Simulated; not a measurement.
# BaBr2: one candidate of a structure search, part 2 of 3

The task: take a trial cell of BaBr2 to zero force and stress.

DFT PBE+D3(BJ), scalar-relativistic, plane waves, PAW. The steps go on from the part before.

## Step 3: Final relaxation

input.yaml reads:

```yaml
crystal:
  lattice:
    - [-1.91377618, 1.91377618, 6.8710826]
    - [1.91377618, -1.91377618, 6.8710826]
    - [1.91377618, 1.91377618, -6.8710826]
  atoms:
    - { symbol: Ba, position: [0.0, 0.0, 0.0] }
    - { symbol: Br, position: [0.63538924, 0.63538924, 0.0] }
    - { symbol: Br, position: [0.36461076, 0.36461076, 0.0] }
basis:
  ecutwfc: 420
kpoints:
  mp_grid: { grid: [8, 8, 8] }
hamiltonian:
  xc: pbe
  dispersion: d3bj
scf:
  occupations: { method: gaussian, width: 0.02 }
output:
  forces: true
  stress: true
  eigenvalues: true
  write_density: true
  write_potential: true
  elf: true
  volumetric_format: npy
relax:
  adjacent_minimum: "off"
  f_tol: 0.01
  max_steps: 80
  cell: { stress_tol: 0.05 }
```

On the command line:

```
dft run input.yaml --threads 1 --pin off --max-ram 2560MiB --backend cpu --events-out ev --progress --plain --runs-dir out
```

Output:

```text
Warning: RAYON_NUM_THREADS=1 ignored (pool sized by the plan → 1); use --threads N
basis.fft_grid_basis auto: the FFT boxes are laid along the combinations [[1, -1, 0], [0, 1, 0], [1, 0, 1]] of the cell's own vectors, 5.413, 7.385 and 3.828 Å long. The dense box has 40×50×27 points. Along the cell's own vectors, as sized, it would have 50×50×50, 2.31 times as many. Of the 16 symmetry operations that the crystal satisfies within crystal.symmetry.tolerance (time reversal apart; of a slab, those that keep its plane) the dense box along the cell's own vectors carries 16, and the one as laid loses 14 of those. basis.fft_grid_basis: typed keeps the cell's own vectors: state it where this run's energies or levels are differenced outside the engine with another run's, or held beside a run that keeps those vectors. Those combinations have planes normal to reciprocal vector 3, as the cell's own vectors have. Each planar average written beside output.write_density, output.write_potential has a row for each plane of the box: 27. The volumetric files lie along those combinations, not along the cell's own vectors: a cube or XSF file states them, and fields.json those of NumPy files.
Engine: dft, x86_64-unknown-linux-gnu
Pseudopotentials: kind: paw
Pseudopotential: Ba, paw, valence charge 10, recommended cutoff 420 eV (normal), Ba.paw
Pseudopotential: Br, paw, valence charge 7, recommended cutoff 420 eV (normal), Br.paw
Functional definition: PBE
  parameter kappa = 0.804
  parameter beta = 0.06672455060314922
  exchange = pbe_x(kappa = kappa, mu = beta*pi^2/3)
  correlation = pbe_c(beta = beta)
Crystal: 3 atoms, lattice volume = 100.662 Å³
Basis set: ecut = 420 eV, 1939 PW (Γ), FFT grids on a1−a2, a2, a1+a3, exchange–correlation on 80×100×54 points (8 copies of the dense FFT grid, shifted against one another)
Bands: 16, of which v1, the nominal top of the filled ones, is band 12 counted from 1 (11 counted from 0)
Symmetry: 16 space group operations
Space group: I4/mmm (ITA 139), of the structure as read, at distance tolerance 4.7e-5 Å
k-points: 59 of 512
Non-local potential: Ba, projectors of the file, l = 0: 3, l = 1: 2, l = 2: 2, l = 3: 2
Non-local potential: Br, projectors of the file, l = 0: 2, l = 1: 2, l = 2: 2
PAW form: soft (Blöchl's): semilocal exchange-correlation on the pseudo side does not see the compensation charge
PAW one-centre angular grid: Ba, 194 points (default); XC on 64 Gauss nodes
PAW one-centre angular grid: Br, 110 points (default); XC on 64 Gauss nodes
Initial density: superposition of atomic densities (neutral atoms: chi_scale 0, normalization atom), corrected by the library's trained network
Initial wavefunctions: pseudopotential atomic-orbital guess
Functional: x = pbe(κ = 0.804, μ = 0.2195149727645171), c = pbe(β = 0.06672455060314922)
SCF iter   1: F=—  HF=-11522.679433 eV  |F-HF|=—  |Δ(HF+E_count)|=         —  Δρ=9.48e-4  dr2=2.35e-3  ethr=1.77e-3  ⟨swp⟩=11.7  Hψ=7229  notcnv=0
preconditioner: auto → Resta (q_TF=auto, 2.148 Å⁻¹)  ε∞=3.2  [insulator: Δε(μ)=2.622 eV  Ē_g=11.684 eV  σ=0.020 eV  W_gap=1.00  n_scr=20 (ndim 8)  ℏωp=17.4 eV  f_vac=0.023  D(μ)=0.00/eV (n_scr^D=0)  ε∞_Penn≈3.2]
SCF iter   2: F=—  HF=-11522.679476 eV  |F-HF|=—  |Δ(HF+E_count)|=   4.28e-5  Δρ=5.12e-4  dr2=5.18e-4  ethr=9.79e-6  ⟨swp⟩=2.4  Hψ=2334  notcnv=0
SCF iter   3: F=—  HF=-11522.679734 eV  |F-HF|=—  |Δ(HF+E_count)|=   2.59e-4  Δρ=1.41e-4  dr2=2.30e-5  ethr=2.16e-6  ⟨swp⟩=2.0  Hψ=1489  notcnv=0
SCF iter   4: F=—  HF=-11522.679765 eV  |F-HF|=—  |Δ(HF+E_count)|=   3.11e-5  Δρ=5.06e-5  dr2=4.77e-6  ethr=9.59e-8  ⟨swp⟩=2.0  Hψ=1582  notcnv=0
SCF iter   5: F=—  HF=-11522.679770 eV  |F-HF|=—  |Δ(HF+E_count)|=   4.27e-6  Δρ=1.13e-5  dr2=1.43e-7  ethr=1.99e-8  ⟨swp⟩=2.3  Hψ=1406  notcnv=0
SCF iter   6: F=-11522.679770 eV  HF=-11522.679770 eV  |F-HF|=9.21e-9  |Δ(HF+E_count)|=   2.98e-7  Δρ=1.88e-6  dr2=3.31e-9  ethr=4.17e-10  ⟨swp⟩=11.7  Hψ=8128  notcnv=0
SCF 1 converged in 6 iterations: F = -11522.679770 eV  dr2 = 3.31e-9
relax step   1: F+E_penalty+E_count = -11522.67977004 eV  Δ(F+E_penalty+E_count) = +0.000e0 eV  max|allowed force component| = 9.320e-2 eV/Å  Δτ_max = 0.0000 Å  P = +1.777 GPa  Ω = 100.662 Å³  (6 SCF iters, dr2 threshold 1.00e-7 eV, accepted)
Crystal: 3 atoms, lattice volume = 105.527 Å³
Basis set: ecut = 420 eV, 2067 PW (Γ), FFT grids on a1−a2, a2, a1+a3, exchange–correlation on 80×100×54 points (8 copies of the dense FFT grid, shifted against one another)
Initial density: handed on by an earlier stage of this run
Initial wavefunctions: those handed on with the density
iter 1 solved again at ethr=3.83e-4 eV; its pass at ethr=3.10e-3 eV (dr2=9.20e-2 eV) is discarded
SCF iter   1: F=—  HF=-11522.840151 eV  |F-HF|=—  |Δ(HF+E_count)|=         —  Δρ=4.29e-3  dr2=9.27e-2  ethr=3.83e-4  ⟨swp⟩=1.8  Hψ=8749  notcnv=0
preconditioner: auto → Resta (q_TF=auto, 2.132 Å⁻¹)  ε∞=3.1  [insulator: Δε(μ)=2.779 eV  Ē_g=11.708 eV  σ=0.020 eV  W_gap=1.00  n_scr=20 (ndim 8)  ℏωp=17.0 eV  f_vac=0.023  D(μ)=0.00/eV (n_scr^D=0)  ε∞_Penn≈3.1]
SCF iter   2: F=—  HF=-11522.816501 eV  |F-HF|=—  |Δ(HF+E_count)|=   2.37e-2  Δρ=1.54e-3  dr2=9.66e-3  ethr=3.83e-4  ⟨swp⟩=3.1  Hψ=1655  notcnv=0
SCF iter   3: F=—  HF=-11522.814109 eV  |F-HF|=—  |Δ(HF+E_count)|=   2.39e-3  Δρ=5.08e-4  dr2=3.93e-4  ethr=4.03e-5  ⟨swp⟩=3.4  Hψ=1940  notcnv=0
SCF iter   4: F=—  HF=-11522.814108 eV  |F-HF|=—  |Δ(HF+E_count)|=   1.16e-6  Δρ=9.00e-5  dr2=1.63e-5  ethr=1.64e-6  ⟨swp⟩=2.4  Hψ=1654  notcnv=0
SCF iter   5: F=—  HF=-11522.814113 eV  |F-HF|=—  |Δ(HF+E_count)|=   4.97e-6  Δρ=2.39e-5  dr2=6.64e-7  ethr=6.79e-8  ⟨swp⟩=2.3  Hψ=1532  notcnv=0
SCF iter   6: F=-11522.814114 eV  HF=-11522.814114 eV  |F-HF|=5.52e-8  |Δ(HF+E_count)|=   8.96e-7  Δρ=4.82e-6  dr2=2.05e-8  ethr=1.25e-9  ⟨swp⟩=13.8  Hψ=10113  notcnv=0
the search or the solves at the SCF's close seem to have found levels that the self-consistency loop had missed (the run counts 2). By its estimate they hold under 1e-12 electrons; where the run keeps them, the occupations were computed again with them
SCF 2 converged in 6 iterations: F = -11522.814114 eV  dr2 = 2.05e-8
  Residual-converged pass: ⟨swp⟩=1.0  Hψ=1181  notcnv=0  max |occ|·‖R‖ = 7.1e-9 eV (tolerance 1.0e-8 eV)  dr2=2.05e-8  dr2_onsite=1.80e-9  max |Δocc| = 0.0e0
relax step   2: F+E_penalty+E_count = -11522.81411356 eV  Δ(F+E_penalty+E_count) = -1.343e-1 eV  max|allowed force component| = 1.117e-1 eV/Å  Δτ_max = 0.0359 Å  P = +0.514 GPa  Ω = 105.527 Å³  energy of the carried Pulay correction = -2.271e-4 eV  (6 SCF iters, dr2 threshold 3.00e-7 eV, accepted)
Crystal: 3 atoms, lattice volume = 105.944 Å³
Basis set: ecut = 420 eV, 2113 PW (Γ), FFT grids on a1−a2, a2, a1+a3, exchange–correlation on 80×100×54 points (8 copies of the dense FFT grid, shifted against one another)
iter 1 solved again at ethr=2.67e-5 eV; its pass at ethr=3.10e-3 eV (dr2=6.40e-3 eV) is discarded
SCF iter   1: F=—  HF=-11522.852962 eV  |F-HF|=—  |Δ(HF+E_count)|=         —  Δρ=1.97e-3  dr2=6.81e-3  ethr=2.67e-5  ⟨swp⟩=3.2  Hψ=10427  notcnv=0
preconditioner: auto → none  [insulator: Δε(μ)=2.564 eV  Ē_g=11.570 eV  σ=0.020 eV  W_gap=1.00  n_scr=12 (ndim 8)  ℏωp=16.9 eV  f_vac=0.003  D(μ)=0.00/eV (n_scr^D=0)  ε∞_Penn≈3.1]
SCF iter   2: F=—  HF=-11522.851673 eV  |F-HF|=—  |Δ(HF+E_count)|=   1.29e-3  Δρ=9.24e-4  dr2=1.16e-3  ethr=2.67e-5  ⟨swp⟩=4.6  Hψ=2199  notcnv=0
SCF iter   3: F=—  HF=-11522.851521 eV  |F-HF|=—  |Δ(HF+E_count)|=   1.52e-4  Δρ=4.36e-4  dr2=2.04e-4  ethr=4.83e-6  ⟨swp⟩=2.6  Hψ=1641  notcnv=0
SCF iter   4: F=—  HF=-11522.851540 eV  |F-HF|=—  |Δ(HF+E_count)|=   1.98e-5  Δρ=1.94e-4  dr2=3.54e-5  ethr=8.51e-7  ⟨swp⟩=2.3  Hψ=1476  notcnv=0
SCF iter   5: F=—  HF=-11522.851552 eV  |F-HF|=—  |Δ(HF+E_count)|=   1.13e-5  Δρ=4.35e-5  dr2=1.35e-6  ethr=1.47e-7  ⟨swp⟩=2.7  Hψ=1660  notcnv=0
SCF iter   6: F=-11522.851553 eV  HF=-11522.851553 eV  |F-HF|=5.60e-8  |Δ(HF+E_count)|=   1.25e-6  Δρ=5.81e-6  dr2=1.95e-8  ethr=1.25e-9  ⟨swp⟩=16.0  Hψ=11472  notcnv=0
SCF 3 converged in 6 iterations: F = -11522.851553 eV  dr2 = 1.95e-8
  Residual-converged pass: ⟨swp⟩=1.0  Hψ=1182  notcnv=0  max |occ|·‖R‖ = 7.1e-9 eV (tolerance 1.0e-8 eV)  dr2=1.95e-8  dr2_onsite=1.69e-10  max |Δocc| = 0.0e0
relax step   3: F+E_penalty+E_count = -11522.85155291 eV  Δ(F+E_penalty+E_count) = -3.744e-2 eV  max|allowed force component| = 2.555e-2 eV/Å  Δτ_max = 0.0685 Å  P = -0.621 GPa  Ω = 105.944 Å³  energy of the carried Pulay correction = -2.460e-4 eV  (6 SCF iters, dr2 threshold 3.00e-7 eV, accepted)
[... from here on, the SCF cycles and remarks between the steps are left out ...]
relax step   4: F+E_penalty+E_count = -11522.88138763 eV  Δ(F+E_penalty+E_count) = -2.983e-2 eV  max|allowed force component| = 1.345e-1 eV/Å  Δτ_max = 0.0463 Å  P = -0.327 GPa  Ω = 102.258 Å³  energy of the carried Pulay correction = -7.567e-5 eV  (6 SCF iters, dr2 threshold 3.00e-7 eV, accepted)
relax step   5: F+E_penalty+E_count = -11522.91344010 eV  Δ(F+E_penalty+E_count) = -3.205e-2 eV  max|allowed force component| = 5.770e-2 eV/Å  Δτ_max = 0.1203 Å  P = -0.125 GPa  Ω = 97.126 Å³  energy of the carried Pulay correction = +1.721e-4 eV  (6 SCF iters, dr2 threshold 3.00e-7 eV, accepted)
relax step   6: F+E_penalty+E_count = -11522.93291251 eV  Δ(F+E_penalty+E_count) = -1.947e-2 eV  max|allowed force component| = 5.683e-2 eV/Å  Δτ_max = 0.0585 Å  P = +0.623 GPa  Ω = 93.292 Å³  energy of the carried Pulay correction = +3.658e-4 eV  (6 SCF iters, dr2 threshold 3.00e-7 eV, accepted)
relax step   7: F+E_penalty+E_count = -11522.94136285 eV  Δ(F+E_penalty+E_count) = -8.450e-3 eV  max|allowed force component| = 4.819e-3 eV/Å  Δτ_max = 0.0298 Å  P = +0.090 GPa  Ω = 94.186 Å³  energy of the carried Pulay correction = +3.199e-4 eV  (5 SCF iters, dr2 threshold 3.00e-7 eV, accepted)
relax step   8: F+E_penalty+E_count = -11522.94256376 eV  Δ(F+E_penalty+E_count) = -1.201e-3 eV  max|allowed force component| = 7.754e-3 eV/Å  Δτ_max = 0.0105 Å  P = +0.002 GPa  Ω = 94.322 Å³  energy of the carried Pulay correction = +3.130e-4 eV  (5 SCF iters, dr2 threshold 1.03e-7 eV, accepted)
relax step   9: F+E_penalty+E_count = -11522.94254601 eV  Δ(F+E_penalty+E_count) = +1.775e-5 eV  max|allowed force component| = 6.263e-3 eV/Å  Δτ_max = 0.0067 Å  P = +0.063 GPa  Ω = 94.071 Å³  energy of the carried Pulay correction = +3.258e-4 eV  (7 SCF iters, rejected (line search))
relax step  10: F+E_penalty+E_count = -11522.94258797 eV  Δ(F+E_penalty+E_count) = -2.421e-5 eV  max|allowed force component| = 2.873e-3 eV/Å  Δτ_max = 0.0039 Å  P = -0.019 GPa  Ω = 94.333 Å³  energy of the carried Pulay correction = +3.124e-4 eV  (7 SCF iters, accepted)
Basis set: ecut = 420 eV, 1817 PW (Γ), FFT grids on a1−a2, a2, a1+a3, exchange–correlation on 90×90×60 points (8 copies of the dense FFT grid, shifted against one another)
Initial wavefunctions: pseudopotential atomic-orbital guess (no wavefunctions were taken with the density)
iter 1 solved again at ethr=3.76e-6 eV; its pass at ethr=3.10e-3 eV (dr2=9.01e-4 eV) is discarded
SCF iter   1: F=—  HF=-11522.943339 eV  |F-HF|=—  |Δ(HF+E_count)|=         —  Δρ=1.20e-4  dr2=1.37e-6  ethr=3.76e-6  ⟨swp⟩=3.3  Hψ=9671  notcnv=0
eigensolver tolerance schedule: the retry pair's looser diagonalisation over-reported the residual by 658.24 of it (diagonalisation noise at 3.96 of the residual, at the tolerance the schedule requests for it); recorded, not acted on — ethr = c·dr2/N_el stays at c = 1.0e-1
preconditioner: auto → none  [insulator: Δε(μ)=2.389 eV  Ē_g=11.712 eV  σ=0.020 eV  W_gap=1.00  n_scr=14 (ndim 8)  ℏωp=17.9 eV  f_vac=0.000  D(μ)=0.00/eV (n_scr^D=0)  ε∞_Penn≈3.3]
SCF iter   2: F=—  HF=-11522.943351 eV  |F-HF|=—  |Δ(HF+E_count)|=   1.14e-5  Δρ=6.10e-5  dr2=3.51e-7  ethr=5.70e-9  ⟨swp⟩=2.6  Hψ=1795  notcnv=0
SCF iter   3: F=—  HF=-11522.943354 eV  |F-HF|=—  |Δ(HF+E_count)|=   3.01e-6  Δρ=4.20e-6  dr2=2.71e-8  ethr=1.46e-9  ⟨swp⟩=2.1  Hψ=1612  notcnv=0
SCF iter   4: F=—  HF=-11522.943354 eV  |F-HF|=—  |Δ(HF+E_count)|=   5.92e-9  Δρ=1.06e-6  dr2=5.67e-10  ethr=1.13e-10  ⟨swp⟩=2.0  Hψ=1344  notcnv=0
SCF iter   5: F=—  HF=-11522.943354 eV  |F-HF|=—  |Δ(HF+E_count)|=  4.77e-10  Δρ=4.23e-7  dr2=6.62e-11  ethr=2.36e-12  ⟨swp⟩=2.0  Hψ=1601  notcnv=0
SCF iter   6: F=-11522.943354 eV  HF=-11522.943354 eV  |F-HF|=1.09e-11  |Δ(HF+E_count)|=  9.64e-11  Δρ=1.31e-7  dr2=1.02e-11  ethr=1.00e-12  ⟨swp⟩=6.8  Hψ=4836  notcnv=0
SCF 11 converged in 6 iterations: F = -11522.943354 eV  dr2 = 1.02e-11
relax step  11: F+E_penalty+E_count = -11522.94335387 eV  Δ(F+E_penalty+E_count) = -7.659e-4 eV  max|allowed force component| = 2.918e-3 eV/Å  Δτ_max = 0.0000 Å  P = +0.007 GPa  Ω = 94.333 Å³  stress off target by 2.51e-2 GPa  SCF on the basis re-selected at this cell (its energy is not comparable with the rows above)  (6 SCF iters)
basis re-selected at this cell: Δ(F+E_penalty+E_count) = -7.659e-4 eV, ΔP = +0.026 GPa vs the last step (what re-selecting the basis moved, of the pressure what is left beyond the Pulay correction that the steps carried, after the strain that the cell walked since its last selection, with what the two solves' SCF thresholds leave and, on support functions, any second-order correction that the steps lacked; it is no measure of the basis error at this ecutwfc). The dense FFT grid was sized anew with the basis: this SCF ran on 45×45×30 points, the steps before it on 40×50×27, so part of this shift can come from that change (see relax.cell in the input reference). This SCF's stress stands 2.51e-2 GPa from its target on what of the cell is left free (relax.cell.stress_tol is 5.00e-2 GPa) and its largest allowed force component is 2.92e-3 eV/Å (relax.f_tol is 1.00e-2 eV/Å): within both
SCF converged after 6 iterations
Free energy (F): -11522.943354 eV
Harris-Foulkes:  -11522.943354 eV  (|F-HF|=1.09e-11)
Internal energy: -11522.943354 eV  (E = F + TS)
E sigma→0 (E₀):  -11522.943354 eV
Fermi energy:    6.792767 eV
--- Per-component energies (eV) ---
  E_band       = -62.795922
  E_kinetic    = 436.653933
  E_local      = -625.045510  (includes V_loc(G=0)·N_el)
  E_nonlocal   = 197.472739
  E_hartree    = 166.012973
  E_xc         = -698.778724
  E_vxc        = -345.000422  (∫ρ·V_xc dr)
  E_paw        = -9719.006094  (= ΣΔE_a)
  E_vpaw       = -58.902597  (= ΣTr[D̂ρ^β])
  E_aug_tail   = -0.000002  (compensation charges beyond the density's cutoff)
  E_ewald      = -1279.388393
  E_disp       = -0.864276  (pairwise vdW)
  E_smearing   = -0.000000  (= −TS)
  E_closure    = -0.000000  (closes the sum)
  Σ components = -11522.943354   (vs F -11522.943354, Δ=0.00e0)
--- Forces (eV/Å), atoms counted from 1 ---
  atom   1  Ba    -0.00000000    -0.00000000     0.00000000
  atom   2  Br    -0.00000000     0.00000000    -0.00291849
  atom   3  Br     0.00000000     0.00000000     0.00291849
  max |Σ_I F_I| component: 2.78e-17 eV/Å
--- Stress (GPa, compression-positive) ---
        0.023151      -0.000000       0.000000
       -0.000000       0.023151      -0.000000
        0.000000      -0.000000      -0.025131
  P = ⅓ Tr σ = 0.0071 GPa (0.071 kbar)
--- Band table (eV; the first three rows and the last of 59) ---
  k-point 0: bands = ["-21.0549", "-8.2745", "-7.4803", "-6.1080", "-6.1080", "-6.0247", "2.3434", "3.8083", "3.8083", "4.9153", "4.9153", "5.5116", "8.2335", "9.6865", "11.4585", "11.7576"]
  k-point 1: bands = ["-21.0462", "-8.2875", "-7.4575", "-6.1633", "-6.0871", "-6.0571", "2.4818", "3.5904", "3.9946", "4.2885", "4.8107", "5.5103", "8.7736", "10.3816", "11.4284", "11.6542"]
  k-point 2: bands = ["-21.0257", "-8.2384", "-7.4504", "-6.2935", "-6.1568", "-6.0591", "2.4850", "3.1350", "3.7690", "4.1969", "4.6625", "5.5981", "10.1109", "10.4796", "10.5980", "11.4025"]
  k-point 58: bands = ["-21.0528", "-8.2807", "-7.7115", "-6.1164", "-6.1164", "-5.7521", "3.2415", "3.8709", "3.8709", "4.4585", "5.0538", "5.0538", "7.9872", "9.6332", "11.5110", "11.5926"]
--- Relaxed structure (10 steps of the walk, 9 accepted, 1 SCFs on fresh bases) ---
  F+E_penalty+E_count = -11522.94335387 eV   max|allowed force component| = 2.918e-3 eV/Å   (the final SCF, on the basis selected at the relaxed cell)
  cell:  # Å, volume = 94.3329 Å³
    - [-2.120735663045367, 2.120735663045367, 5.24360918675384]
    - [2.120735663045367, -2.120735663045367, 5.24360918675384]
    - [2.120735663045367, 2.120735663045367, -5.24360918675384]
  atoms:
    - { symbol: Ba, position: [-5.049345429137489e-19, -5.049345429137473e-19, 1.828989931869949e-33] }
    - { symbol: Br, position: [0.6573623934531715, 0.6573623934531715, -8.650955853562621e-34] }
    - { symbol: Br, position: [0.3426376065468285, 0.3426376065468285, -4.629672103584637e-34] }
```

Run time: 2.6 min. Hardware: 1 thread of AMD EPYC (Zen 3), shared host; peak memory 0.46 GiB.

Step by step:

```
step  E - E(step 1) (eV/cell)  largest force component (eV/Å)  pressure (GPa)  volume (Å³)
   1                   0.0000                          0.0932            1.78       100.66
   2                  -0.1343                          0.1117            0.51       105.53
   3                  -0.1718                          0.0255           -0.62       105.94
   4                  -0.2016                          0.1345           -0.33       102.26
   5                  -0.2337                          0.0577           -0.13        97.13
   6                  -0.2531                          0.0568            0.62        93.29
   7                  -0.2616                          0.0048            0.09        94.19
   8                  -0.2628                          0.0078            0.00        94.32
   9                  -0.2628                          0.0063            0.06        94.07
  10                  -0.2628                          0.0029           -0.02        94.33
  11                  -0.2636                          0.0029            0.01        94.33
```

Step 1 is the start. Step 11 repeats the geometry before it on a plane-wave basis chosen anew for that cell, so its energy need not be comparable with the rows above. Step 9 was tried and not accepted.

Lengths and angles in the start's conventional setting:

|  | before | after | change |
| --- | --- | --- | --- |
| a (Å) | 3.828 | 4.241 | +10.8 % |
| b (Å) | 3.828 | 4.241 | +10.8 % |
| c (Å) | 13.742 | 10.487 | -23.7 % |
| volume (Å³/atom) | 33.55 | 31.44 | -6.3 % |
| shortest distance (Å) | 3.284 | 3.301 | +0.5 % |
| space group (0.01 Å) | I4/mmm | I4/mmm | same |

The run keeps the 16 symmetry operations of the start, so it could not have lowered the symmetry.

Axes a, b and c in the maps are those of this run's conventional cell (a, b, c = 4.241, 4.241, 10.487 Å).

Density in a lattice plane of the grid's cell (edges 4.24 and 10.49 Å, at 0.000 of the third edge), which holds Ba and Br.

Ten even steps from '0' (0.02 e/Å³) to '9' (1.35 e/Å³):
```
8951000159
4310000013
0000000000
0000000000
5310000013
7841000148
0661000166
8741000147
2210000012
0000000000
2210000012
8741000147
0661000166
7841000148
5310000013
0000000000
0000000000
4310000013
8951000159
1781000187
```
Columns run along the first of these edges and rows up along the second, over one cell in 10 and 20 even steps from the bottom left corner. Atoms in the plane (fractional): Ba at (0.00, 0.00), Br at (0.00, 0.66), Br at (0.00, 0.34).

ELF in the same plane.

Ten even steps from ' ' (0.01) to '@' (0.90):
```
++%%@@==      ==@@%%
@@%%==          ==%%
                    
++==..          ..==
@@@@##--      --##@@
--##@@##..  ..##@@##
  ::@@%%::  ::%%@@::
**%%@@##::  ::##@@%%
####**--      --**##
                    
####**--      --**##
**%%@@##::  ::##@@%%
  ::@@%%::  ::%%@@::
--##@@##..  ..##@@##
@@@@##--      --##@@
++==..          ..==
                    
@@%%==          ==%%
++%%@@==      ==@@%%
  ::@@**      **@@::
```
Columns run along the first of these edges and rows up along the second, over one cell in 10 and 20 even steps from the bottom left corner. Atoms in the plane (fractional): Ba at (0.00, 0.00), Br at (0.00, 0.66), Br at (0.00, 0.34).

Both are smooth fields of the valence electrons: close to the nuclei they are not physical.

Outside the cores ELF peaks at 0.91 in the shell around Br, 0.9 Å from Br.

[end of part 2 of 3]
